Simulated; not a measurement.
# TaTi3 (Fm-3m): a series of runs

The runs below take TaTi3 through relaxation of cell and atoms, with PBEsol.

All numbers are computed with an electronic-structure code; they aren't measurements. Logs are shortened: lines on timing, memory, paths and dates and some standing lists are left out, and cuts for length are marked.

**1. The crystal as given**

It takes space group Fm-3m (No. 225, cubic). The conventional cell has a = 6.533 Å, b = 6.533 Å, c = 6.533 Å, α = 90.00°, β = 90.00°, γ = 90.00°. Around Ta (site symmetry m-3m) lie 8 Ti at 2.83 Å. Ti (site symmetry m-3m) is surrounded by 8 Ti at 2.83 Å. Ti (site symmetry -43m) is surrounded by 4 Ti at 2.83 Å and 4 Ta at 2.83 Å.

The cell comes from a database or a generator and needn't be the stable form of this composition.

**2. Relaxation of cell and atoms, PBEsol, target pressure 20 GPa, at which the enthalpy is minimised**

input.yaml

```yaml
crystal:
  lattice:
    - [0.0, 3.266528, 3.266528]
    - [3.266528, 0.0, 3.266528]
    - [3.266528, 3.266528, 0.0]
  atoms:
    - { symbol: Ta, position: [0.0, 0.0, 0.0] }
    - { symbol: Ti, position: [0.5, 0.5, 0.5] }
    - { symbol: Ti, position: [0.75, 0.75, 0.75] }
    - { symbol: Ti, position: [0.25, 0.25, 0.25] }
hamiltonian:
  xc: pbesol
  pseudopotentials: { kind: paw }
kpoints:
  mp_grid: { grid: [7, 7, 7] }
scf:
  occupations: { method: fermi_dirac, width: 0.05 }
output:
  forces: true
  stress: true
  eigenvalues: true
relax:
  f_tol: 0.01
  max_steps: 40
  cell: { stress_tol: 0.05, p_target: 20.0 }
```

Potentials or basis: built-in PAW.

On the command line:

```sh
$ dft run input.yaml --threads 2 --pin off --max-ram 5632MiB --backend cpu --events-out ev --progress --plain --runs-dir out
```

Standard output:

```text
Warning: RAYON_NUM_THREADS=2 ignored (pool sized by the plan → 2); use --threads N
Engine: dft, x86_64-unknown-linux-gnu
Pseudopotentials: kind: paw
Pseudopotential: Ta, paw, valence charge 13, recommended cutoff 420 eV (normal), Ta.paw
Pseudopotential: Ti, paw, valence charge 12, recommended cutoff 420 eV (normal), Ti.paw
Functional definition: PBEsol
  exchange = pbesol_x
  correlation = pbesol_c
Crystal: 4 atoms, lattice volume = 69.709 Å³
Basis set: ecut = 420 eV, 1363 PW (Γ), exchange–correlation on 64×64×64 points (8 copies of the dense FFT grid, shifted against one another)
Bands: 30, of which v1, the nominal top of the filled ones, is band 25 counted from 1 (24 counted from 0)
Symmetry: 48 space group operations
Space group: Fm-3m (ITA 225), of the structure as read, at distance tolerance 4.1e-5 Å
k-points: 20 of 343
Non-local potential: Ta, projectors of the file, l = 0: 3, l = 1: 2, l = 2: 2, l = 3: 1
Non-local potential: Ti, projectors of the file, l = 0: 3, l = 1: 2, l = 2: 3, l = 3: 1
PAW form: soft (Blöchl's): semilocal exchange-correlation on the pseudo side does not see the compensation charge
PAW frozen core: Ta, regenerated for the run's functional, and the local potential with it (the file was generated under x = pbe(κ = 0.804, μ = 0.2195149727645171), c = pbe(β = 0.06672455060314922))
PAW frozen core: Ti, regenerated for the run's functional, and the local potential with it (the file was generated under x = pbe(κ = 0.804, μ = 0.2195149727645171), c = pbe(β = 0.06672455060314922))
PAW one-centre angular grid: Ta, 590 points (default); XC on 64 Gauss nodes
PAW one-centre angular grid: Ti, 590 points (default); XC on 64 Gauss nodes
Initial density: superposition of atomic densities (neutral atoms: chi_scale 0, normalization atom), corrected by the library's trained network
Initial wavefunctions: pseudopotential atomic-orbital guess
Functional: x = pbesol(κ = 0.804, μ = 0.12345679012345678), c = pbesol(β = 0.046)
SCF iter   1: F=—  HF=-17227.821244 eV  |F-HF|=—  |Δ(HF+E_count)|=         —  Δρ=1.20e-2  dr2=1.99e-1  ethr=1.77e-3  ⟨swp⟩=4.2  Hψ=2350  notcnv=0
preconditioner: auto → Kerker (q_TF=auto, 2.573 Å⁻¹)  [metal: Δε(μ)=0.045 eV  Ē_g=2.795 eV  σ=0.050 eV  W_gap=0.22  n_scr=14 (ndim 8)  ℏωp=18.3 eV  f_vac=0.000  D(μ)=9.88/eV (n_scr^D=168)]
SCF iter   2: F=—  HF=-17227.807680 eV  |F-HF|=—  |Δ(HF+E_count)|=   1.36e-2  Δρ=4.91e-3  dr2=3.39e-2  ethr=4.06e-4  ⟨swp⟩=2.0  Hψ=840  notcnv=0
SCF iter   3: F=—  HF=-17227.805376 eV  |F-HF|=—  |Δ(HF+E_count)|=   2.30e-3  Δρ=6.25e-4  dr2=1.08e-4  ethr=6.93e-5  ⟨swp⟩=2.0  Hψ=731  notcnv=0
SCF iter   4: F=—  HF=-17227.805394 eV  |F-HF|=—  |Δ(HF+E_count)|=   1.85e-5  Δρ=2.54e-4  dr2=2.14e-5  ethr=2.21e-7  ⟨swp⟩=2.0  Hψ=781  notcnv=0
SCF iter   5: F=—  HF=-17227.805411 eV  |F-HF|=—  |Δ(HF+E_count)|=   1.67e-5  Δρ=3.48e-5  dr2=7.03e-7  ethr=4.36e-8  ⟨swp⟩=1.2  Hψ=605  notcnv=0
SCF iter   6: F=-17227.805411 eV  HF=-17227.805411 eV  |F-HF|=5.98e-8  |Δ(HF+E_count)|=   9.48e-9  Δρ=1.01e-5  dr2=8.20e-8  ethr=2.04e-10  ⟨swp⟩=5.7  Hψ=2208  notcnv=0
SCF 1 converged in 6 iterations: F = -17227.805411 eV  dr2 = 8.20e-8
relax step   1: F+E_penalty+E_count = -17227.80541071 eV  Δ(F+E_penalty+E_count) = +0.000e0 eV  max|allowed force component| = 2.313e-18 eV/Å  Δτ_max = 0.0000 Å  P = -5.064 GPa  Ω = 69.709 Å³  (6 SCF iters, dr2 threshold 1.00e-7 eV, accepted)
Crystal: 4 atoms, lattice volume = 60.003 Å³
Basis set: ecut = 420 eV, 1211 PW (Γ), exchange–correlation on 64×64×64 points (8 copies of the dense FFT grid, shifted against one another)
Initial density: handed on by an earlier stage of this run
Initial wavefunctions: those handed on with the density
iter 1 solved again at ethr=4.25e-5 eV; its pass at ethr=3.10e-3 eV (dr2=2.08e-2 eV) is discarded
SCF iter   1: F=—  HF=-17227.497065 eV  |F-HF|=—  |Δ(HF+E_count)|=         —  Δρ=4.54e-3  dr2=2.02e-2  ethr=4.25e-5  ⟨swp⟩=1.4  Hψ=3443  notcnv=0
preconditioner: auto → Kerker (q_TF=auto, 2.638 Å⁻¹)  [metal: Δε(μ)=0.015 eV  Ē_g=3.174 eV  σ=0.050 eV  W_gap=0.07  n_scr=14 (ndim 8)  ℏωp=19.8 eV  f_vac=0.000  D(μ)=7.97/eV (n_scr^D=112)]
SCF iter   2: F=—  HF=-17227.501828 eV  |F-HF|=—  |Δ(HF+E_count)|=   4.76e-3  Δρ=2.25e-3  dr2=3.28e-3  ethr=4.13e-5  ⟨swp⟩=2.0  Hψ=799  notcnv=0
SCF iter   3: F=—  HF=-17227.504038 eV  |F-HF|=—  |Δ(HF+E_count)|=   2.21e-3  Δρ=3.63e-4  dr2=4.33e-5  ethr=6.70e-6  ⟨swp⟩=2.0  Hψ=862  notcnv=0
[... 30 lines left out ...]
SCF iter   5: F=-17227.408548 eV  HF=-17227.408548 eV  |F-HF|=8.00e-11  |Δ(HF+E_count)|=  3.64e-12  Δρ=4.66e-7  dr2=1.25e-10  ethr=2.48e-12  ⟨swp⟩=2.0  Hψ=759  notcnv=0
SCF iter   6: F=-17227.408548 eV  HF=-17227.408548 eV  |F-HF|=0.00e0  |Δ(HF+E_count)|=  1.09e-11  Δρ=7.51e-8  dr2=2.15e-12  ethr=1.00e-12  ⟨swp⟩=1.0  Hψ=1280  notcnv=0
SCF 4 converged in 6 iterations: F = -17227.408548 eV  dr2 = 2.15e-12
relax step   4: F+E_penalty+E_count = -17227.40854840 eV  Δ(F+E_penalty+E_count) = -1.857e-2 eV  max|allowed force component| = 5.378e-17 eV/Å  Δτ_max = 0.0000 Å  P = +19.993 GPa  Ω = 59.182 Å³  energy of the carried Pulay correction = +1.452e-3 eV  (6 SCF iters, dr2 threshold 4.00e-7 eV, accepted)
Basis set: ecut = 420 eV, 1139 PW (Γ), exchange–correlation on 60×60×60 points (8 copies of the dense FFT grid, shifted against one another)
Initial wavefunctions: pseudopotential atomic-orbital guess (no wavefunctions were taken with the density)
iter 1 solved again at ethr=1.88e-8 eV; its pass at ethr=3.10e-3 eV (dr2=9.22e-6 eV) is discarded
SCF iter   1: F=—  HF=-17227.406948 eV  |F-HF|=—  |Δ(HF+E_count)|=         —  Δρ=1.81e-4  dr2=2.27e-6  ethr=1.88e-8  ⟨swp⟩=3.2  Hψ=3970  notcnv=0
SCF iter   2: F=—  HF=-17227.406955 eV  |F-HF|=—  |Δ(HF+E_count)|=   6.98e-6  Δρ=9.59e-5  dr2=7.03e-7  ethr=4.63e-9  ⟨swp⟩=2.0  Hψ=1073  notcnv=0
SCF iter   3: F=—  HF=-17227.406956 eV  |F-HF|=—  |Δ(HF+E_count)|=   5.10e-7  Δρ=1.13e-5  dr2=1.67e-8  ethr=1.44e-9  ⟨swp⟩=3.0  Hψ=1133  notcnv=0
SCF iter   4: F=—  HF=-17227.406956 eV  |F-HF|=—  |Δ(HF+E_count)|=   9.47e-9  Δρ=2.21e-6  dr2=1.94e-9  ethr=3.40e-11  ⟨swp⟩=2.0  Hψ=742  notcnv=0
SCF iter   5: F=—  HF=-17227.406956 eV  |F-HF|=—  |Δ(HF+E_count)|=  4.55e-10  Δρ=4.10e-7  dr2=8.97e-11  ethr=3.95e-12  ⟨swp⟩=2.0  Hψ=681  notcnv=0
SCF iter   6: F=-17227.406956 eV  HF=-17227.406956 eV  |F-HF|=7.28e-12  |Δ(HF+E_count)|=  3.64e-12  Δρ=8.15e-8  dr2=2.89e-12  ethr=1.00e-12  ⟨swp⟩=4.0  Hψ=1856  notcnv=0
SCF 5 converged in 6 iterations: F = -17227.406956 eV  dr2 = 2.89e-12
relax step   5: F+E_penalty+E_count = -17227.40695558 eV  Δ(F+E_penalty+E_count) = +1.593e-3 eV  max|allowed force component| = 5.522e-17 eV/Å  Δτ_max = 0.0000 Å  P = +20.005 GPa  Ω = 59.182 Å³  stress off target by 5.31e-3 GPa  SCF on the basis re-selected at this cell (its energy is not comparable with the rows above)  (6 SCF iters)
basis re-selected at this cell: Δ(F+E_penalty+E_count) = +1.593e-3 eV, ΔP = +0.012 GPa vs the last step (what re-selecting the basis moved, of the pressure what is left beyond the Pulay correction that the steps carried, after the strain that the cell walked since its last selection, with what the two solves' SCF thresholds leave and, on support functions, any second-order correction that the steps lacked; it is no measure of the basis error at this ecutwfc). The dense FFT grid was sized anew with the basis: this SCF ran on 30×30×30 points, the steps before it on 32×32×32, so part of this shift can come from that change (see relax.cell in the input reference). This SCF's stress stands 5.31e-3 GPa from its target on what of the cell is left free (relax.cell.stress_tol is 5.00e-2 GPa) and its largest allowed force component is 5.52e-17 eV/Å (relax.f_tol is 1.00e-2 eV/Å): within both
SCF converged after 6 iterations
Free energy (F): -17227.406956 eV
Harris-Foulkes:  -17227.406956 eV  (|F-HF|=7.28e-12)
Internal energy: -17227.342771 eV  (E = F + TS)
E sigma→0 (E₀):  -17227.374863 eV
Entropy (-TS):   -0.064185 eV (-16.046 meV/atom)
Fermi energy:    17.520758 eV
--- Per-component energies (eV) ---
  E_band       = -418.299953
  E_kinetic    = 1204.165726
  E_local      = -2610.612943  (includes V_loc(G=0)·N_el)
  E_nonlocal   = 50.039816
  E_hartree    = 1073.736813
  E_xc         = -513.414706
  E_vxc        = -576.812948  (∫ρ·V_xc dr)
  E_paw        = -11343.838558  (= ΣΔE_a)
  E_vpaw       = -632.553680  (= ΣTr[D̂ρ^β])
  E_aug_tail   = 0.000467  (compensation charges beyond the density's cutoff)
  E_ewald      = -5088.051185
  E_core_change = 0.631799  (= ΣΔE_core)
  E_smearing   = -0.064185  (= −TS)
  E_closure    = 0.000000  (closes the sum)
  Σ components = -17227.406956   (vs F -17227.406956, Δ=0.00e0)
--- Forces (eV/Å), atoms counted from 1 ---
  atom   1  Ta    -0.00000000     0.00000000    -0.00000000
  atom   2  Ti     0.00000000    -0.00000000     0.00000000
  atom   3  Ti    -0.00000000    -0.00000000    -0.00000000
  atom   4  Ti     0.00000000     0.00000000     0.00000000
  max |Σ_I F_I| component: 2.31e-18 eV/Å
--- Stress (GPa, compression-positive) ---
       20.005310       0.000000       0.000000
        0.000000      20.005310       0.000000
        0.000000       0.000000      20.005310
  P = ⅓ Tr σ = 20.0053 GPa (200.053 kbar)
--- Band table (eV; the first three rows and the last of 20) ---
  k-point 0: bands = ["-49.1094", "-38.3916", "-38.0455", "-38.0271", "-15.8695", "-15.8695", "-15.8695", "-14.9042", "-14.9042", "-14.9042", "-14.6438", "-14.6438", "-14.6438", "-14.1895", "-14.1895", "-14.1895", "10.6716", "14.1923", "14.1923", "16.2884", "16.2884", "16.2884", "17.0093", "17.0093", "17.0093", "18.5547", "18.5547", "18.5547", "20.8409", "20.8409"]
  k-point 1: bands = ["-49.1092", "-38.3822", "-38.0489", "-38.0342", "-15.8805", "-15.8803", "-15.8803", "-14.9305", "-14.9294", "-14.9294", "-14.5970", "-14.5970", "-14.5179", "-14.2804", "-14.1996", "-14.1996", "11.0014", "14.3985", "14.3985", "15.9675", "16.2704", "16.2704", "16.9042", "17.0551", "17.0551", "18.4134", "18.4134", "18.8718", "20.7657", "20.7657"]
  k-point 2: bands = ["-49.1087", "-38.3591", "-38.0604", "-38.0484", "-15.9032", "-15.9032", "-15.8940", "-14.9715", "-14.9715", "-14.8889", "-14.4988", "-14.4988", "-14.4769", "-14.3535", "-14.2309", "-14.2309", "11.9073", "14.9621", "14.9621", "15.7071", "16.1749", "16.3337", "16.3337", "17.0239", "17.0239", "17.9680", "17.9680", "19.5228", "19.8108", "20.7014"]
  k-point 19: bands = ["-49.1079", "-38.3133", "-38.0818", "-38.0767", "-15.9939", "-15.9485", "-15.9058", "-15.0926", "-14.8604", "-14.8180", "-14.4469", "-14.4455", "-14.4139", "-14.3270", "-14.3101", "-14.2451", "14.0102", "14.4608", "14.6719", "14.8460", "16.7721", "16.8958", "17.2016", "17.4426", "17.5320", "17.6966", "17.7711", "17.9253", "19.9586", "20.0472"]
--- Relaxed structure (4 steps of the walk, 4 accepted, 1 SCFs on fresh bases) ---
  F+E_penalty+E_count = -17227.40695558 eV   max|allowed force component| = 5.522e-17 eV/Å   (the final SCF, on the basis selected at the relaxed cell)
  cell:  # Å, volume = 59.1823 Å³
    - [-3.948913325494083e-34, 3.093051931281193, 3.093051931281193]
    - [3.093051931281193, -7.101674770848226e-34, 3.093051931281193]
    - [3.093051931281193, 3.093051931281193, -6.464753266736279e-34]
  atoms:
    - { symbol: Ta, position: [1.1179443824563182e-33, -7.998433075418015e-34, -4.895176181763346e-34] }
    - { symbol: Ti, position: [0.49999999999999994, 0.49999999999999994, 0.49999999999999994] }
    - { symbol: Ti, position: [0.7499999999999999, 0.7499999999999999, 0.7499999999999999] }
    - { symbol: Ti, position: [0.24999999999999997, 0.24999999999999997, 0.24999999999999997] }
```

It took 6.2 s on 2 threads of Intel Xeon Platinum 8375C at 2.90GHz (Ice Lake), shared host; peak memory 0.46 GiB.

What came out:

- Free energy: -17227.4070 eV
- Relaxed volume: 14.80 Å³/atom
- Relaxed cell: a = 4.374 Å, b = 4.374 Å, c = 4.374 Å, α = 60.00°, β = 60.00°, γ = 60.00°
- Space group after relaxing (to 0.05 Å): Fm-3m (No. 225)
- Energy change on relaxing (the enthalpy is what falls): +99.6 meV/atom
- Ionic steps: 5
- Pressure after relaxing: 20.0 GPa
- Band gap on the k mesh: none (metal or under the smearing width)

Step by step:
| step | energy change (eV) | largest force (eV/Å) | volume (Å³) |
| --- | --- | --- | --- |
| 1 | 0.0000 | 0.0000 | 69.71 |
| 2 | 0.3014 | 0.0000 | 60.00 |
| 3 | 0.4154 | 0.0000 | 59.04 |
| 4 | 0.3969 | 0.0000 | 59.18 |
| 5 | 0.3985 | 0.0000 | 59.18 |

Final structure:
```
Ta Ti
1.0
     0.00000    3.09305    3.09305
     3.09305    0.00000    3.09305
     3.09305    3.09305    0.00000
Ta Ti
1 3
Direct
  0.00000 0.00000 0.00000
  0.50000 0.50000 0.50000
  0.75000 0.75000 0.75000
  0.25000 0.25000 0.25000
```

Caveat: the volume moved by over 15 %; the plane-wave basis is chosen anew once the cell has moved, so the energies of steps on either side of that aren't comparable; the PAW data sets come from PBE, with cores solved anew for the run's functional, which leaves a small shift of forces and pressure.

**3. Relaxation of cell and atoms, PBEsol, target pressure 30 GPa, at which the enthalpy is minimised**

Changes to input.yaml since step 2:

```diff
@@ -21,2 +21,6 @@
   eigenvalues: true
+  write_density: true
+  write_potential: true
+  elf: true
+  volumetric_format: npy
 relax:
@@ -24,2 +28,2 @@
   max_steps: 40
-  cell: { stress_tol: 0.05, p_target: 20.0 }
+  cell: { stress_tol: 0.05, p_target: 30.0 }
```

Potentials or basis: built-in PAW.

On the command line:

```sh
$ dft run input.yaml --threads 2 --pin off --max-ram 5632MiB --backend cpu --events-out ev --progress --plain --runs-dir out
```

Run time: 8.1 s. Hardware: 2 threads of Intel Xeon Platinum 8375C at 2.90GHz (Ice Lake), shared host; peak memory 0.46 GiB.

It converged, with:

```
Free energy                                            : -17226.9791 eV
Relaxed volume                                         : 14.11 Å³/atom
Relaxed cell                                           : a = 4.305 Å, b = 4.305 Å, c = 4.305 Å, α = 60.00°, β = 60.00°, γ = 60.00°
Space group after relaxing (to 0.05 Å)                 : Fm-3m (No. 225)
Energy change on relaxing (the enthalpy is what falls) : +206.6 meV/atom
Ionic steps                                            : 6
Pressure after relaxing                                : 30.0 GPa
Band gap on the k mesh                                 : none (metal or under the smearing width)
```

Step by step:
| step | energy change (eV) | largest force (eV/Å) | volume (Å³) |
| --- | --- | --- | --- |
| 1 | 0.0000 | 0.0000 | 69.71 |
| 2 | 0.3014 | 0.0000 | 60.00 |
| 3 | 0.9775 | 0.0000 | 55.65 |
| 4 | 0.8159 | 0.0000 | 56.47 |
| 5 | 0.8241 | 0.0000 | 56.42 |
| 6 | 0.8263 | 0.0000 | 56.42 |

Final structure:
```
Ta Ti
1.0
     0.00000    3.04424    3.04424
     3.04424    0.00000    3.04424
     3.04424    3.04424    0.00000
Ta Ti
1 3
Cartesian
  0.0000 0.0000 0.0000
  3.0442 3.0442 3.0442
  4.5664 4.5664 4.5664
  1.5221 1.5221 1.5221
```

Levels at points of the mesh, in eV from the Fermi level:
```csv
k point,band 21,band 22,band 23,band 24,band 25,band 26,band 27,band 28,band 29,band 30
"(0.00, 0.00, 0.00)",-1.28,-1.28,-0.52,-0.52,-0.52,1.04,1.04,1.04,3.46,3.46
```

Caveat: the volume moved by over 15 %; the plane-wave basis is chosen anew once the cell has moved, so the energies of steps on either side of that aren't comparable; the PAW data sets come from PBE, with cores solved anew for the run's functional, which leaves a small shift of forces and pressure.
